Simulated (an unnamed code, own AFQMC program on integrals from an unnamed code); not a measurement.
# C2H6Ge (singlet): quantum Monte Carlo beside coupled cluster as a fragment species, def2-TZVP, part 2 of 2

unnamed code, Gaussian basis, and an in-house AFQMC program on its integrals; all values are calculated; def2-TZVP, frozen cores. Earlier steps stand in the parts before.

## 9. Phaseless AFQMC, CISD trial on RHF

It reads the integrals that the CCSD(T) run on this determinant wrote.

Launch:

```sh
$ afqmc ham --method phaseless --trial cisd --walkers 1600 --populations 20 --least-time 60 --time-step 0.005 --steps-per-block 50 --equilibration-blocks 28 --max-blocks 4000 --target-error 0.00026 --factor-cut 1e-05 --seed 6010 --release-times 0.24,0.51,0.99,1.5 --release-step 0.03 --release-every 4 --taylor-order 6
```

The log of the run:

```text
orbitals 130  electrons 9 9  factors 974 of 1019
reference energy -2154.56125268 Eh
CCSD correlation -0.49149932 Eh in 11 cycles, weight of the determinant in the CISD state 0.8131
energy of the start -2155.052757 Eh
 block  time / (1/Eh)  mean weight  energy / Eh
     1     0.250  0.9998  -2155.040271
     2     0.500  0.9994  -2155.047367
     3     0.750  1.0000  -2155.054647
     4     1.000  0.9999  -2155.060179
     5     1.250  1.0001  -2155.065321
     6     1.500  1.0000  -2155.068085
     7     1.750  0.9997  -2155.070778
     8     2.000  1.0002  -2155.071609
     9     2.250  1.0003  -2155.072402
    10     2.500  0.9996  -2155.075483
    13     3.250  1.0005  -2155.073139
    16     4.000  0.9998  -2155.074565
    19     4.750  1.0000  -2155.073957
    22     5.500  1.0003  -2155.073158
    25     6.250  1.0000  -2155.073400
    28     7.000  0.9993  -2155.074536
    31     7.750  0.9994  -2155.073829
    34     8.500  1.0005  -2155.077161
    37     9.250  0.9992  -2155.075817
    40    10.000  0.9995  -2155.077893
    43    10.750  1.0001  -2155.076559
    46    11.500  0.9996  -2155.077845
    49    12.250  1.0001  -2155.076700
    52    13.000  1.0000  -2155.076132
    55    13.750  0.9992  -2155.074317
    58    14.500  1.0005  -2155.082067
    61    15.250  0.9999  -2155.078338
    64    16.000  0.9998  -2155.076270
    67    16.750  0.9999  -2155.072238
    70    17.500  1.0002  -2155.073432
    73    18.250  1.0004  -2155.077197
    76    19.000  0.9998  -2155.072912
    79    19.750  1.0003  -2155.073074
    82    20.500  1.0002  -2155.076878
    85    21.250  1.0004  -2155.077482
    88    22.000  1.0007  -2155.074912
    91    22.750  0.9999  -2155.078167
    94    23.500  1.0007  -2155.079656
    97    24.250  1.0003  -2155.074079
   100    25.000  1.0000  -2155.074091
   103    25.750  1.0004  -2155.072737
   106    26.500  1.0007  -2155.076790
   109    27.250  1.0005  -2155.075789
   112    28.000  1.0005  -2155.072554
   115    28.750  0.9999  -2155.075666
   118    29.500  0.9985  -2155.075895
   121    30.250  1.0001  -2155.075200
   124    31.000  1.0006  -2155.076342
error from the spread of 20 populations
released: time / (1/Eh)  energy / Eh  error  mean overlap
  0.24  -2155.076332  0.000406  0.9939
  0.51  -2155.076266  0.000420  0.9885
  0.99  -2155.076471  0.000411  0.9820
  1.50  -2155.075600  0.000581  0.9738
energy -2155.075656 +/- 0.000507 Eh
```

Energy -58642.5961 ± 0.0138 eV. Caveats: constraint bias not in the error; error above the target.

## 10. UHF

Contents of in.yaml:

```yaml
crystal:
  periodic: [false, false, false]
  atoms:
    - {symbol: C, position_ang: [-1.157326, 1.275865, -0.493812]}
    - {symbol: Ge, position_ang: [0.329096, 0.312717, -0.466940]}
    - {symbol: C, position_ang: [0.884031, -0.793106, 1.029468]}
    - {symbol: H, position_ang: [-1.425894, 1.883850, -1.360907]}
    - {symbol: H, position_ang: [-1.846834, 1.289225, 0.354083]}
    - {symbol: H, position_ang: [1.287892, 0.300427, -1.663866]}
    - {symbol: H, position_ang: [0.142102, -0.723687, 1.836802]}
    - {symbol: H, position_ang: [1.860392, -0.461211, 1.411944]}
    - {symbol: H, position_ang: [0.976440, -1.843979, 0.718429]}
basis:
  gaussian: {orbitals: def2-TZVP}
magnetization: {spin_polarized: true, initial_magnetization: 0}
hamiltonian: {xc: hf}
output: {orbitals: {seedname: orbitals}}
```

Launch:

```sh
$ dft run in.yaml --threads 1 --pin off --events-out ev --progress --plain --max-ram 24576MiB --backend cuda --devices 0, --max-vram 18GiB
```

The log of the run:

```text
Functional definition: HF
  name "HF"
  cite "Fock, Z. Phys. 61, 126 (1930) doi:10.1007/BF01340294"
  parent pbe
  exchange = exact_x
  correlation = 0
1195 factors; their error is unknown
mean field evaluation 1: about -58623.7635 eV, gradient 2.6e1 eV
mean field evaluation 2: about -58626.2445 eV, gradient 1.6e1 eV
mean field evaluation 4: about -58627.4481 eV, gradient 1.2e0 eV
mean field evaluation 8: about -58627.4607 eV, gradient 6.8e-2 eV
mean field evaluation 16: about -58628.6378 eV, gradient 6.0e-1 eV
mean field evaluation 32: about -58628.6196 eV, gradient 7.1e-1 eV
mean field evaluation 64: about -58616.6735 eV, gradient 7.0e0 eV
mean field -58628.65489410 eV, -2154.5633274284 hartree, gradient 1.6e-5 eV, S^2 0.293855; 2 other end points of the search recorded, 0 dependent functions left out
reference -58628.65489410 eV, -2154.5633274284 hartree; 25, 25 occupied and 121, 121 virtual orbitals, 1195 factors
Total energy: -58628.65489410 eV, -2154.5633274284 hartree
```

It took 15 s on 1 × NVIDIA H100 80GB HBM3 with 1 thread of AMD EPYC 7R13 (Zen 3), shared host; peak host memory 4.4 GiB.

From the report: ⟨S²⟩ of the determinant 0.294 (pure singlet: 0.00).

## 11. CCSD(T) on UHF

Edit in.yaml of step 10 so:

```diff
@@ -15,3 +15,2 @@
 magnetization: {spin_polarized: true, initial_magnetization: 0}
-hamiltonian: {xc: hf}
-output: {orbitals: {seedname: orbitals}}
+correlation: {method: ccsd_t, electrons: outside_noble_gas, hamiltonian_folder: ham}
```

The command is unchanged.

The log of the run, cut to the lines that bear on the results:

```text
Functional definition: HF
  name "HF"
  cite "Fock, Z. Phys. 61, 126 (1930) doi:10.1007/BF01340294"
  parent pbe
[...]
1019 factors; integrals over basis functions are off by at most 1.2e-3 eV
[...]
mean field -58628.65560114 eV, -2154.5633534118 hartree, gradient 2.4e-6 eV, S^2 0.293855; 7 other end points of the search recorded, 0 dependent functions left out
determinant -58628.65560114 eV, -2154.5633534118 hartree, with singles and doubles -58642.05749913 eV, -2155.0558640786 hartree
determinant -58628.59843723 eV, -2154.5612526770 hartree, with singles and doubles -58642.10430429 eV, -2155.0575841368 hartree
16 core orbitals not correlated: weight in the atoms' cores, before any rotation towards them, 0.999 or more for the frozen orbitals, at most 0.001 for the correlated occupied ones
reference -58628.65560114 eV, -2154.5633534118 hartree; 9, 9 occupied and 121, 121 virtual orbitals, 1019 factors
second order -11.88730809 eV of doubles, -0.00000000 eV of singles
cycle   1  -13.25669860 eV  change   -7.5e-1 eV  update   2.6e-2
[...]
cycle   9  -13.29567579 eV  change   -8.6e-6 eV  update   1.7e-5
perturbative correction -0.56894478 eV, -0.0209083348 hartree
Total energy: -58642.52022171 eV, -2155.0728688199 hartree
```

Wall time 22 s (1 × NVIDIA H100 80GB HBM3 with 1 thread of AMD EPYC 7R13 (Zen 3), shared host); peak host memory 4.4 GiB.

From the report: ⟨S²⟩ of the determinant 0.294 (pure singlet: 0.00); correlation -13.8646 eV; T1 0.049; largest double amplitude 0.14.

This run also writes the integrals to the folder ham.

## 12. Phaseless AFQMC, CISD trial on UHF

It reads the integrals that the CCSD(T) run on this determinant wrote.

Launch:

```sh
$ afqmc ham --method phaseless --trial cisd --walkers 1600 --populations 20 --least-time 60 --time-step 0.005 --steps-per-block 50 --equilibration-blocks 28 --max-blocks 4000 --target-error 0.00026 --factor-cut 1e-05 --start spin_pure --seed 6010 --release-times 0.24,0.51,0.99,1.5 --release-step 0.03 --release-every 4 --taylor-order 6
```

The log of the run:

```text
orbitals 130  electrons 9 9  factors 974 of 1019
reference energy -2154.56335341 Eh
CCSD correlation -0.48860761 Eh in 12 cycles, weight of the determinant in the CISD state 0.7500
energy of the start -2155.003447 Eh
 block  time / (1/Eh)  mean weight  energy / Eh
     1     0.250  1.0002  -2155.020440
     2     0.500  0.9997  -2155.037311
     3     0.750  1.0002  -2155.049026
     4     1.000  1.0000  -2155.057224
     5     1.250  1.0002  -2155.063918
     6     1.500  1.0000  -2155.067341
     7     1.750  0.9997  -2155.071236
     8     2.000  1.0002  -2155.071927
     9     2.250  1.0003  -2155.071923
    10     2.500  0.9996  -2155.075754
    11     2.750  1.0007  -2155.077138
    12     3.000  1.0000  -2155.075464
    13     3.250  1.0005  -2155.073428
    14     3.500  1.0003  -2155.075424
    15     3.750  0.9993  -2155.075412
    16     4.000  0.9999  -2155.075695
    17     4.250  1.0002  -2155.074238
    18     4.500  0.9992  -2155.074082
    19     4.750  1.0000  -2155.075648
    20     5.000  0.9996  -2155.073637
    21     5.250  0.9996  -2155.075088
    22     5.500  1.0003  -2155.073797
    23     5.750  1.0006  -2155.073903
    24     6.000  0.9995  -2155.072628
    25     6.250  1.0001  -2155.073572
    26     6.500  0.9999  -2155.073155
    27     6.750  1.0002  -2155.075216
    28     7.000  0.9993  -2155.075184
    29     7.250  0.9999  -2155.074080
    30     7.500  0.9995  -2155.074049
    31     7.750  0.9995  -2155.074522
    32     8.000  0.9998  -2155.074695
    33     8.250  0.9994  -2155.075376
    34     8.500  1.0005  -2155.078816
    35     8.750  1.0000  -2155.075932
    36     9.000  1.0000  -2155.076524
    37     9.250  0.9992  -2155.076773
    38     9.500  0.9993  -2155.075840
    39     9.750  1.0010  -2155.076285
    40    10.000  0.9994  -2155.078050
    41    10.250  1.0000  -2155.074742
    42    10.500  0.9997  -2155.078565
    43    10.750  1.0001  -2155.075125
    44    11.000  1.0004  -2155.075418
    45    11.250  0.9994  -2155.075832
    46    11.500  0.9995  -2155.076131
    47    11.750  1.0006  -2155.076860
    48    12.000  1.0001  -2155.075426
    49    12.250  1.0000  -2155.076345
    50    12.500  0.9999  -2155.073250
    51    12.750  1.0007  -2155.073304
    52    13.000  1.0001  -2155.076354
    53    13.250  1.0001  -2155.075938
    54    13.500  0.9995  -2155.072643
    55    13.750  0.9992  -2155.073524
    56    14.000  0.9998  -2155.077479
    57    14.250  1.0009  -2155.076219
    58    14.500  1.0006  -2155.080294
    59    14.750  1.0004  -2155.077792
    60    15.000  0.9997  -2155.076681
    61    15.250  1.0000  -2155.078650
    62    15.500  0.9998  -2155.074548
    63    15.750  1.0005  -2155.070861
    64    16.000  0.9998  -2155.072650
    65    16.250  1.0000  -2155.072585
    66    16.500  1.0005  -2155.069273
    67    16.750  0.9999  -2155.071872
    68    17.000  1.0001  -2155.072561
    69    17.250  1.0000  -2155.075674
    70    17.500  1.0003  -2155.073795
    71    17.750  0.9999  -2155.073946
    72    18.000  0.9998  -2155.074691
    73    18.250  1.0003  -2155.076435
    74    18.500  0.9999  -2155.072389
    75    18.750  1.0003  -2155.073705
    76    19.000  0.9999  -2155.073422
    77    19.250  1.0003  -2155.073822
error from the spread of 20 populations
released: time / (1/Eh)  energy / Eh  error  mean overlap
  0.24  -2155.075965  0.000564  0.9945
  0.51  -2155.075366  0.000518  0.9979
  0.99  -2155.076156  0.000621  0.9920
  1.50  -2155.075920  0.001341  0.9798
energy -2155.075097 +/- 0.000570 Eh
```

Hardware: 1 × NVIDIA H100 80GB HBM3 with 2 threads of AMD EPYC 7R13 (Zen 3), shared host.

Energy -58642.5809 ± 0.0155 eV. Caveats: constraint bias not in the error; error above the target.

## 13. AFQMC on the ladder

On the RHF determinant, counted from CCSD(T) (a yardstick, not exact):

```csv
level,energy (eV),from CCSD(T) (kcal/mol),statistical error (kcal/mol)
HF,-58628.5984,+321.66,
MP2,-58640.8953,+38.08,
CCSD,-58641.9728,+13.24,
CCSD(T),-58642.5468,0.00,
"Phaseless AFQMC, CISD trial, step 0.005, 1600 walkers",-58642.5961,-1.14,0.32
```

On the UHF determinant, counted from CCSD(T) (a yardstick, not exact):

```csv
level,energy (eV),from CCSD(T) (kcal/mol),statistical error (kcal/mol)
HF,-58628.6556,+319.73,
MP2,-58640.5429,+45.60,
CCSD,-58641.9513,+13.12,
CCSD(T),-58642.5202,0.00,
"Phaseless AFQMC, CISD trial, step 0.005, 1600 walkers",-58642.5809,-1.40,0.36
```

The functionals' totals stand on their own zeros and serve differences with other points: PBE -58677.774 eV; r2SCAN -58687.835 eV; PBE0 -58679.581 eV; B3LYP -58690.991 eV; wB97M-V -58684.792 eV; B2PLYP -58675.958 eV.

## 14. Summary of results

What follows sums up all 2 parts.

```
                                       quantity                  value
Phaseless AFQMC, CISD trial on RHF from CCSD(T)  -1.14 ± 0.32 kcal/mol
Phaseless AFQMC, CISD trial on UHF from CCSD(T)  -1.40 ± 0.36 kcal/mol
```

**Reading.** On RHF the phaseless walk with the CISD trial lies -1.14 kcal/mol from CCSD(T), 4 times its error bar. On UHF the phaseless walk with the CISD trial lies -1.40 kcal/mol from CCSD(T), 4 times its error bar. Error bars are statistical and leave out the constraint, the time step and what remains of the start.
